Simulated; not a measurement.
# C2H10N2Sn: one molecule under many settings

Aim: run C2H10N2Sn under a spread of inputs, and see what each costs and gives.

Computed with an electronic-structure code, Gaussian basis. Level: the settings change from run to run.

## (1) The relaxed structure

An earlier PBE0-D4 in a triple-zeta def2 set relaxation fixed the geometry. Sn takes a core potential in def2 sets; no spin-orbit term is included.

15 atoms, charge 0, spin multiplicity 1.

Atoms are counted from 1 here; the program's logs count them from 0.

Bond lengths: C1–Sn2 2.141 Å, C1–H6 1.090 Å, C1–H7 1.091 Å, C1–H8 1.091 Å, Sn2–C3 2.141 Å, Sn2–N4 2.029 Å, Sn2–N5 2.029 Å, C3–H9 1.091 Å, C3–H10 1.090 Å, C3–H11 1.091 Å, N4–H12 1.011 Å, N4–H13 1.012 Å, N5–H14 1.011 Å, N5–H15 1.012 Å. Angles: Sn2–C1–H6 109.4°, Sn2–C1–H7 110.4°, Sn2–C1–H8 110.4°, H6–C1–H7 108.9°, H6–C1–H8 109.1°, H7–C1–H8 108.7°, C1–Sn2–C3 113.2°, C1–Sn2–N4 105.4°, C1–Sn2–N5 116.0°, C3–Sn2–N4 116.0°, C3–Sn2–N5 105.3°, N4–Sn2–N5 100.6°, Sn2–C3–H9 110.4°, Sn2–C3–H10 109.4°, Sn2–C3–H11 110.4°, H9–C3–H10 109.1°, H9–C3–H11 108.7°, H10–C3–H11 108.9° and more.

Coordinates:

```mol
C2H10N2Sn
  3D, bonds by distance, orders not assigned

 15 14  0  0  0  0  0  0  0  0999 V2000
   -2.0018    0.1624    0.4378 C   0  0
    0.0732    0.1161   -0.0877 Sn  0  0
    1.0937   -1.6145    0.6526 C   0  0
    0.8174    1.9083    0.5044 N   0  0
    0.4892    0.1768   -2.0725 N   0  0
   -2.4634    1.0540    0.0127 H   0  0
   -2.1190    0.1873    1.5225 H   0  0
   -2.5113   -0.7213    0.0518 H   0  0
    1.0225   -1.6613    1.7398 H   0  0
    2.1445   -1.5656    0.3660 H   0  0
    0.6555   -2.5222    0.2344 H   0  0
    0.6335    2.1524    1.4685 H   0  0
    1.8098    2.0147    0.3396 H   0  0
    0.2943   -0.6769   -2.5783 H   0  0
    0.0399    0.9393   -2.5625 H   0  0
  1  2  8  0
  2  3  8  0
  2  4  8  0
  2  5  8  0
  1  6  8  0
  1  7  8  0
  1  8  8  0
  3  9  8  0
  3 10  8  0
  3 11  8  0
  4 12  8  0
  4 13  8  0
  5 14  8  0
  5 15  8  0
M  END
```

## (2) B2GP-PLYP/def2-TZVPD

The input, in.yaml:

```yaml
crystal:
  periodic: [false, false, false]
  atoms:
    - {symbol: C, position_ang: [-2.001792, 0.162393, 0.437843]}
    - {symbol: Sn, position_ang: [0.073244, 0.116131, -0.087683]}
    - {symbol: C, position_ang: [1.093657, -1.614475, 0.652563]}
    - {symbol: N, position_ang: [0.817369, 1.908254, 0.504445]}
    - {symbol: N, position_ang: [0.489216, 0.176803, -2.072451]}
    - {symbol: H, position_ang: [-2.463372, 1.054043, 0.012693]}
    - {symbol: H, position_ang: [-2.118977, 0.187270, 1.522489]}
    - {symbol: H, position_ang: [-2.511266, -0.721263, 0.051809]}
    - {symbol: H, position_ang: [1.022546, -1.661297, 1.739845]}
    - {symbol: H, position_ang: [2.144539, -1.565614, 0.366014]}
    - {symbol: H, position_ang: [0.655548, -2.522236, 0.234427]}
    - {symbol: H, position_ang: [0.633468, 2.152357, 1.468460]}
    - {symbol: H, position_ang: [1.809817, 2.014674, 0.339615]}
    - {symbol: H, position_ang: [0.294309, -0.676910, -2.578322]}
    - {symbol: H, position_ang: [0.039893, 0.939270, -2.562547]}
basis:
  gaussian: {orbitals: def2-TZVPD}
hamiltonian: {xc: {name: B2GP-PLYP}}
output: {forces: true}
```

Command:

```bash
$ dft run in.yaml --threads 4 --pin off --events-out ev --progress --plain --max-ram 11315MiB
```

The log of the run (excerpt; [...] marks lines left out):

```text
Functional definition: B2GP-PLYP
  name "B2GP-PLYP"
  cite "Karton, Tarnopolsky, Lamère, Schatz & Martin, J. Phys. Chem. A 112, 12868 (2008) doi:10.1021/jp801805p"
  cite "Becke, Phys. Rev. A 38, 3098 (1988) doi:10.1103/PhysRevA.38.3098"
  cite "Lee, Yang & Parr, Phys. Rev. B 37, 785 (1988) doi:10.1103/PhysRevB.37.785"
[...]
2211 factors; integrals over basis functions are off by at most 1.2e-3 eV
[...]
mean field -11026.11933565 eV, -405.2024118130 hartree, gradient 6.6e-6 eV, S^2 0.000000; 0 other end points of the search recorded, 0 dependent functions left out
8 core orbitals not correlated: weight in the atoms' cores, before any rotation towards them, 1.000 or more for the frozen orbitals, at most 0.000 for the correlated occupied ones
reference -11026.11950749 eV, -405.2024181281 hartree; 21, 21 occupied and 265, 265 virtual orbitals, 2211 factors
second order -34.76972586 eV of doubles, -0.00000000 eV of singles
[...]
Total energy: -11038.63660880 eV, -405.6624131168 hartree
Atom 0 at    -2.001792     0.162393     0.437843 Å, force    -0.079258     0.012913     0.022038 eV/Å
Atom 1 at     0.073244     0.116131    -0.087683 Å, force    -0.047773    -0.076542     0.057319 eV/Å
Atom 2 at     1.093657    -1.614475     0.652563 Å, force     0.045124    -0.067118     0.019027 eV/Å
Atom 3 at     0.817369     1.908254     0.504445 Å, force     0.018600     0.008976    -0.000185 eV/Å
Atom 4 at     0.489216     0.176803    -2.072451 Å, force    -0.005289     0.012384    -0.015791 eV/Å
Atom 5 at    -2.463372     1.054043     0.012693 Å, force     0.032415    -0.077764     0.037240 eV/Å
Atom 6 at    -2.118977     0.187270     1.522489 Å, force     0.005507    -0.001826    -0.091083 eV/Å
Atom 7 at    -2.511266    -0.721263     0.051809 Å, force     0.039998     0.075669     0.031502 eV/Å
Atom 8 at     1.022546    -1.661297     1.739845 Å, force     0.008955     0.002783    -0.090631 eV/Å
Atom 9 at     2.144539    -1.565614     0.366014 Å, force    -0.086991    -0.009358     0.028701 eV/Å
Atom 10 at     0.655548    -2.522236     0.234427 Å, force     0.039615     0.073495     0.036942 eV/Å
Atom 11 at     0.633468     2.152357     1.468460 Å, force     0.010931     0.017770     0.000279 eV/Å
Atom 12 at     1.809817     2.014674     0.339615 Å, force     0.003104     0.027438     0.010993 eV/Å
Atom 13 at     0.294309    -0.676910    -2.578322 Å, force     0.004524     0.007043    -0.019179 eV/Å
Atom 14 at     0.039893     0.939270    -2.562547 Å, force     0.010538    -0.005864    -0.027171 eV/Å
Dipole moment:    -0.160498    -0.257002     0.192763 e Å
```

Wall time 26 s (4 threads of Arm Neoverse V2, shared host); peak memory 1.3 GiB.

Largest force 0.107 eV/Å, dipole 1.72 D.

## (3) revPBE/def2-SVP

This run has atoms shaken by 0.15 Å.

The input, in.yaml:

```yaml
crystal:
  periodic: [false, false, false]
  atoms:
    - {symbol: C, position_ang: [-1.828448, 0.214819, 0.670986]}
    - {symbol: Sn, position_ang: [0.124720, 0.248499, -0.009696]}
    - {symbol: C, position_ang: [0.820130, -1.847190, 0.447280]}
    - {symbol: N, position_ang: [0.965185, 2.018886, 0.770531]}
    - {symbol: N, position_ang: [0.354677, 0.296340, -1.871486]}
    - {symbol: H, position_ang: [-2.280957, 1.345018, 0.073482]}
    - {symbol: H, position_ang: [-2.170608, 0.097569, 1.395533]}
    - {symbol: H, position_ang: [-2.604232, -0.886543, 0.013886]}
    - {symbol: H, position_ang: [0.855668, -1.582449, 1.610321]}
    - {symbol: H, position_ang: [2.189283, -1.474375, 0.336595]}
    - {symbol: H, position_ang: [0.706399, -2.532331, 0.278139]}
    - {symbol: H, position_ang: [0.455374, 2.059685, 1.679170]}
    - {symbol: H, position_ang: [2.031407, 2.059666, 0.063613]}
    - {symbol: H, position_ang: [0.278942, -0.661819, -2.326608]}
    - {symbol: H, position_ang: [-0.001574, 1.102120, -2.724315]}
basis:
  gaussian: {orbitals: def2-SVP}
hamiltonian: {xc: {name: revPBE}}
```

Same command.

The log of the run:

```text
Functional definition: revPBE
  name "revPBE"
  cite "Zhang & Yang, Phys. Rev. Lett. 80, 890 (1998) doi:10.1103/PhysRevLett.80.890"
  cite "Perdew, Burke & Ernzerhof, Phys. Rev. Lett. 77, 3865 (1996) doi:10.1103/PhysRevLett.77.3865"
  parameter kappa = 1.245
  parameter beta = 0.06672455060314922
  exchange = pbe_x(kappa = kappa, mu = beta*pi^2/3)
  correlation = pbe_c(beta = beta)
1531 factors; their error is unknown
mean field evaluation 1: about -10996.0491 eV, gradient 1.2e2 eV
mean field evaluation 2: about -10917.2366 eV, gradient 1.8e2 eV
mean field evaluation 4: about -11025.5278 eV, gradient 3.7e1 eV
mean field evaluation 8: about -11029.0358 eV, gradient 2.0e-1 eV
mean field evaluation 16: about -11028.9793 eV, gradient 4.0e-4 eV
mean field -11028.97927642 eV, -405.3075126976 hartree, gradient 2.6e-5 eV, S^2 0.000000; 0 other end points of the search recorded, 0 dependent functions left out
reference -11028.97932918 eV, -405.3075146367 hartree; 29, 29 occupied and 103, 103 virtual orbitals, 1531 factors
Total energy: -11028.97932918 eV, -405.3075146367 hartree
```

Wall time 1.1 s (4 threads of Arm Neoverse V2, shared host).

## (4) PBEsol/STO-3G

Options: multiplicity 3, D3(BJ) with three-body dispersion, high accuracy.

The input, in.yaml:

```yaml
crystal:
  periodic: [false, false, false]
  atoms:
    - {symbol: C, position_ang: [-2.001792, 0.162393, 0.437843]}
    - {symbol: Sn, position_ang: [0.073244, 0.116131, -0.087683]}
    - {symbol: C, position_ang: [1.093657, -1.614475, 0.652563]}
    - {symbol: N, position_ang: [0.817369, 1.908254, 0.504445]}
    - {symbol: N, position_ang: [0.489216, 0.176803, -2.072451]}
    - {symbol: H, position_ang: [-2.463372, 1.054043, 0.012693]}
    - {symbol: H, position_ang: [-2.118977, 0.187270, 1.522489]}
    - {symbol: H, position_ang: [-2.511266, -0.721263, 0.051809]}
    - {symbol: H, position_ang: [1.022546, -1.661297, 1.739845]}
    - {symbol: H, position_ang: [2.144539, -1.565614, 0.366014]}
    - {symbol: H, position_ang: [0.655548, -2.522236, 0.234427]}
    - {symbol: H, position_ang: [0.633468, 2.152357, 1.468460]}
    - {symbol: H, position_ang: [1.809817, 2.014674, 0.339615]}
    - {symbol: H, position_ang: [0.294309, -0.676910, -2.578322]}
    - {symbol: H, position_ang: [0.039893, 0.939270, -2.562547]}
basis:
  gaussian: {orbitals: STO-3G}
magnetization: {spin_polarized: true, initial_magnetization: 2}
hamiltonian: {xc: {name: PBEsol}, dispersion: d3bjatm}
accuracy: high
output: {forces: true}
```

The command is unchanged.

The log of the run (excerpt; [...] marks lines left out):

```text
Functional definition: PBEsol
  name "PBEsol"
  cite "Perdew et al., Phys. Rev. Lett. 100, 136406 (2008) doi:10.1103/PhysRevLett.100.136406"
  cite "Perdew, Burke & Ernzerhof, Phys. Rev. Lett. 77, 3865 (1996) doi:10.1103/PhysRevLett.77.3865"
  parent pbesol
[...]
1238 factors; integrals over basis functions are off by at most 4.2e-9 eV
[...]
mean field -167354.34287794 eV, -6150.1586639164 hartree, gradient 3.7e-8 eV, S^2 2.003660; 6 other end points of the search recorded, 0 dependent functions left out
[...]
reference -167354.34288119 eV, -6150.1586640361 hartree; 44, 42 occupied and 13, 15 virtual orbitals, 1238 factors
Total energy: -167354.47933903 eV, -6150.1636787691 hartree
Atom 0 at    -2.001792     0.162393     0.437843 Å, force    -0.276178    -0.355487     0.225632 eV/Å
Atom 1 at     0.073244     0.116131    -0.087683 Å, force    -0.096541    -0.153839     0.114927 eV/Å
[...]
Atom 5 at    -2.463372     1.054043     0.012693 Å, force    -0.275166     0.263974    -0.096629 eV/Å
Atom 6 at    -2.118977     0.187270     1.522489 Å, force    -0.200823     0.021875     0.407035 eV/Å
Atom 7 at    -2.511266    -0.721263     0.051809 Å, force    -0.392643    -0.280680    -0.085154 eV/Å
Atom 8 at     1.022546    -1.661297     1.739845 Å, force     0.096983    -0.190332     0.440163 eV/Å
Atom 9 at     2.144539    -1.565614     0.366014 Å, force     0.379880    -0.096204    -0.030971 eV/Å
Atom 10 at     0.655548    -2.522236     0.234427 Å, force    -0.061930    -0.441905    -0.091189 eV/Å
Atom 11 at     0.633468     2.152357     1.468460 Å, force    -0.370255     1.437031     3.101748 eV/Å
Atom 12 at     1.809817     2.014674     0.339615 Å, force     3.004316     0.587742    -0.289822 eV/Å
Atom 13 at     0.294309    -0.676910    -2.578322 Å, force    -0.343005    -2.588954    -2.233806 eV/Å
Atom 14 at     0.039893     0.939270    -2.562547 Å, force    -1.290053     2.152277    -1.775026 eV/Å
Dipole moment:     0.127330     0.202701    -0.152723 e Å
```

Run time: 9.5 s. Hardware: 4 threads of Arm Neoverse V2, shared host; peak memory 0.27 GiB.

Largest force 3.438 eV/Å, dipole 1.36 D, ⟨S²⟩ 2.004.

## (5) B3LYP/def2-TZVPP

Set apart from the defaults: a point charge of 2.00 e beside it, D3(BJ) with three-body dispersion, high accuracy.

Edit in.yaml of step 4 so:

```diff
@@ -19,6 +19,4 @@
 basis:
-  gaussian: {orbitals: STO-3G}
-magnetization: {spin_polarized: true, initial_magnetization: 2}
-hamiltonian: {xc: {name: PBEsol}, dispersion: d3bjatm}
+  gaussian: {orbitals: def2-TZVPP, point_charges: [{charge: 2.00, position_ang: [6.082, -0.864, -0.777]}]}
+hamiltonian: {xc: {name: B3LYP}, dispersion: d3bjatm}
 accuracy: high
-output: {forces: true}
```

Same command.

The log of the run (excerpt; [...] marks lines left out):

```text
Functional definition: B3LYP
  name "B3LYP"
  cite "Stephens, Devlin, Chabalowski & Frisch, J. Phys. Chem. 98, 11623 (1994) doi:10.1021/j100096a001"
  cite "Becke, Phys. Rev. A 38, 3098 (1988) doi:10.1103/PhysRevA.38.3098"
  cite "Lee, Yang & Parr, Phys. Rev. B 37, 785 (1988) doi:10.1103/PhysRevB.37.785"
  cite "Vosko, Wilk & Nusair, Can. J. Phys. 58, 1200 (1980) doi:10.1139/p80-159"
[...]
5841 factors; integrals over basis functions are off by at most 2.6e-8 eV
[...]
mean field -11054.20456056 eV, -406.2345247914 hartree, gradient 4.6e-8 eV, S^2 0.000000; 0 other end points of the search recorded, 0 dependent functions left out
reference -11054.20461566 eV, -406.2345268165 hartree; 29, 29 occupied and 285, 285 virtual orbitals, 5841 factors
Total energy: -11054.75757838 eV, -406.2548478215 hartree
```

It took 31 s on 4 threads of Arm Neoverse V2, shared host; peak memory 3.3 GiB.

## (6) CAM-B3LYP/def2-SVP

This run has unrestricted orbitals, relativity set to scalar.

Edit in.yaml of step 5 so:

```diff
@@ -19,4 +19,4 @@
 basis:
-  gaussian: {orbitals: def2-TZVPP, point_charges: [{charge: 2.00, position_ang: [6.082, -0.864, -0.777]}]}
-hamiltonian: {xc: {name: B3LYP}, dispersion: d3bjatm}
-accuracy: high
+  gaussian: {orbitals: def2-SVP}
+magnetization: {spin_polarized: true, initial_magnetization: 0}
+hamiltonian: {xc: {name: CAM-B3LYP}, pseudopotentials: {relativity: scalar}}
```

Same command.

The log of the run (excerpt; [...] marks lines left out):

```text
Functional definition: CAM-B3LYP
  name "CAM-B3LYP"
  cite "Yanai, Tew & Handy, Chem. Phys. Lett. 393, 51 (2004) doi:10.1016/j.cplett.2004.06.011"
  cite "Iikura, Tsuneda, Yanai & Hirao, J. Chem. Phys. 115, 3540 (2001) doi:10.1063/1.1383587"
  cite "Becke, Phys. Rev. A 38, 3098 (1988) doi:10.1103/PhysRevA.38.3098"
  cite "Lee, Yang & Parr, Phys. Rev. B 37, 785 (1988) doi:10.1103/PhysRevB.37.785"
  cite "Vosko, Wilk & Nusair, Can. J. Phys. 58, 1200 (1980) doi:10.1139/p80-159"
[...]
  # Exact exchange under (alpha + beta erf(omega r))/r, Becke's under what is left of 1/r.
[...]
1444 factors; integrals over basis functions are off by at most 1.3e-3 eV
405 factors; integrals over basis functions are off by at most 6.4e-6 eV
[...]
mean field -11043.60904714 eV, -405.8451468554 hartree, gradient 7.2e-5 eV, S^2 0.000000; 0 other end points of the search recorded, 0 dependent functions left out
reference -11043.60919290 eV, -405.8451522119 hartree; 29, 29 occupied and 103, 103 virtual orbitals, 1444 factors
Total energy: -11043.60919290 eV, -405.8451522119 hartree
Relativity: scalar
```

It took 2.8 s on 4 threads of Arm Neoverse V2, shared host; peak memory 0.58 GiB.

⟨S²⟩ 0.000.

## (7) HSE06/x2c-TZVPPall

This run has atoms shaken by 0.08 Å.

The input, in.yaml:

```yaml
crystal:
  periodic: [false, false, false]
  atoms:
    - {symbol: C, position_ang: [-2.042327, 0.291172, 0.534871]}
    - {symbol: Sn, position_ang: [0.160880, 0.141981, -0.038077]}
    - {symbol: C, position_ang: [0.962933, -1.537358, 0.657614]}
    - {symbol: N, position_ang: [0.791649, 1.922153, 0.560845]}
    - {symbol: N, position_ang: [0.573066, 0.183623, -2.107455]}
    - {symbol: H, position_ang: [-2.571996, 1.048774, 0.000937]}
    - {symbol: H, position_ang: [-2.120832, 0.212138, 1.432514]}
    - {symbol: H, position_ang: [-2.539362, -0.734036, 0.052285]}
    - {symbol: H, position_ang: [0.925217, -1.621577, 1.921727]}
    - {symbol: H, position_ang: [2.056789, -1.620721, 0.431131]}
    - {symbol: H, position_ang: [0.732259, -2.539575, 0.277644]}
    - {symbol: H, position_ang: [0.573483, 2.102571, 1.480213]}
    - {symbol: H, position_ang: [1.885294, 1.961040, 0.276795]}
    - {symbol: H, position_ang: [0.400049, -0.608356, -2.633747]}
    - {symbol: H, position_ang: [0.060031, 0.759636, -2.591490]}
basis:
  gaussian: {orbitals: x2c-TZVPPall}
hamiltonian: {xc: {name: HSE06}}
```

The command is unchanged.

The log of the run (excerpt; [...] marks lines left out):

```text
Functional definition: HSE06
  name "HSE06"
  cite "Heyd, Scuseria & Ernzerhof, J. Chem. Phys. 118, 8207 (2003) doi:10.1063/1.1564060"
  cite "Krukau, Vydrov, Izmaylov & Scuseria, J. Chem. Phys. 125, 224106 (2006) doi:10.1063/1.2404663"
  cite "Heyd & Scuseria, J. Chem. Phys. 120, 7274 (2004) doi:10.1063/1.1668634"
  cite "Ernzerhof & Perdew, J. Chem. Phys. 109, 3313 (1998) doi:10.1063/1.476928"
  cite "Perdew, Burke & Ernzerhof, Phys. Rev. Lett. 77, 3865 (1996) doi:10.1103/PhysRevLett.77.3865"
  parent pbe
[...]
  # The whole range is PBE's own exchange, as in plane waves. The composition of these papers is wPBEh.
[...]
1928 factors; their error is unknown
139 factors; integrals over basis functions are off by at most 3.8e-7 eV
[...]
mean field -173279.50594342 eV, -6367.9043903529 hartree, gradient 3.0e-5 eV, S^2 0.000000; 0 other end points of the search recorded, 0 dependent functions left out
reference -173279.50599226 eV, -6367.9043921480 hartree; 43, 43 occupied and 281, 281 virtual orbitals, 1928 factors
Total energy: -173279.50599226 eV, -6367.9043921480 hartree
Relativity: scalar
```

It took 5.5 s on 4 threads of Arm Neoverse V2, shared host; peak memory 0.98 GiB.

## (8) B97M-V/def2-TZVPD

This run has atoms shaken by 0.15 Å, the search for lower states set to full.

The input, in.yaml:

```yaml
crystal:
  periodic: [false, false, false]
  atoms:
    - {symbol: C, position_ang: [-1.933674, 0.344536, 0.403856]}
    - {symbol: Sn, position_ang: [0.110873, 0.345714, -0.081524]}
    - {symbol: C, position_ang: [1.261454, -1.358641, 0.473719]}
    - {symbol: N, position_ang: [0.765500, 1.822749, 0.421460]}
    - {symbol: N, position_ang: [0.582175, 0.040812, -2.209332]}
    - {symbol: H, position_ang: [-2.188843, 1.002998, 0.003482]}
    - {symbol: H, position_ang: [-1.957181, 0.299466, 1.598741]}
    - {symbol: H, position_ang: [-2.527157, -0.633770, 0.051995]}
    - {symbol: H, position_ang: [1.140308, -1.555005, 2.027831]}
    - {symbol: H, position_ang: [2.358524, -1.539328, 0.557637]}
    - {symbol: H, position_ang: [0.475422, -2.567694, 0.283372]}
    - {symbol: H, position_ang: [0.434794, 2.007391, 1.489405]}
    - {symbol: H, position_ang: [1.734212, 1.974520, 0.234314]}
    - {symbol: H, position_ang: [0.312234, -0.857135, -2.375368]}
    - {symbol: H, position_ang: [-0.133751, 0.927642, -2.636545]}
basis:
  gaussian: {orbitals: def2-TZVPD}
hamiltonian: {xc: {name: B97M-V}}
scf: {lower_state_search: full}
```

The command is unchanged.

The log of the run (excerpt; [...] marks lines left out):

```text
Functional definition: B97M-V
  name "B97M-V"
  cite "Mardirossian & Head-Gordon, J. Chem. Phys. 142, 074111 (2015) doi:10.1063/1.4907719"
  cite "Becke, J. Chem. Phys. 107, 8554 (1997) doi:10.1063/1.475007"
  cite "Vydrov & Van Voorhis, J. Chem. Phys. 133, 244103 (2010) doi:10.1063/1.3521275"
  # Of w^i u^j: cxij and so on, Table III.
[...]
  gx(w, u) = cx00 + cx01*u + cx02*u^2 + (cx10 + cx11*u)*w
  gss(w, u) = css00 + css02*u^2 + css10*w + (css32*w^3 + css42*w^4)*u^2
  gos(w, u) = cos00 + cos01*u + cos03*u^3 + cos10*w + cos32*w^3*u^2
[...]
      + integral(e_c_pw_mod_opposite_spin*gos(b97_w_opposite, b97_u_opposite)) + vv10(b, c)
1620 factors; their error is unknown
[...]
mean field -11041.75986755 eV, -405.7771907587 hartree, gradient 1.3e-5 eV, S^2 0.000000; 0 other end points of the search recorded, 0 dependent functions left out
reference -11041.75996811 eV, -405.7771944542 hartree; 29, 29 occupied and 265, 265 virtual orbitals, 1620 factors
Total energy: -11041.75996811 eV, -405.7771944542 hartree
```

Wall time 19 s (4 threads of Arm Neoverse V2, shared host); peak memory 0.68 GiB.

[end of part 1 of 2]
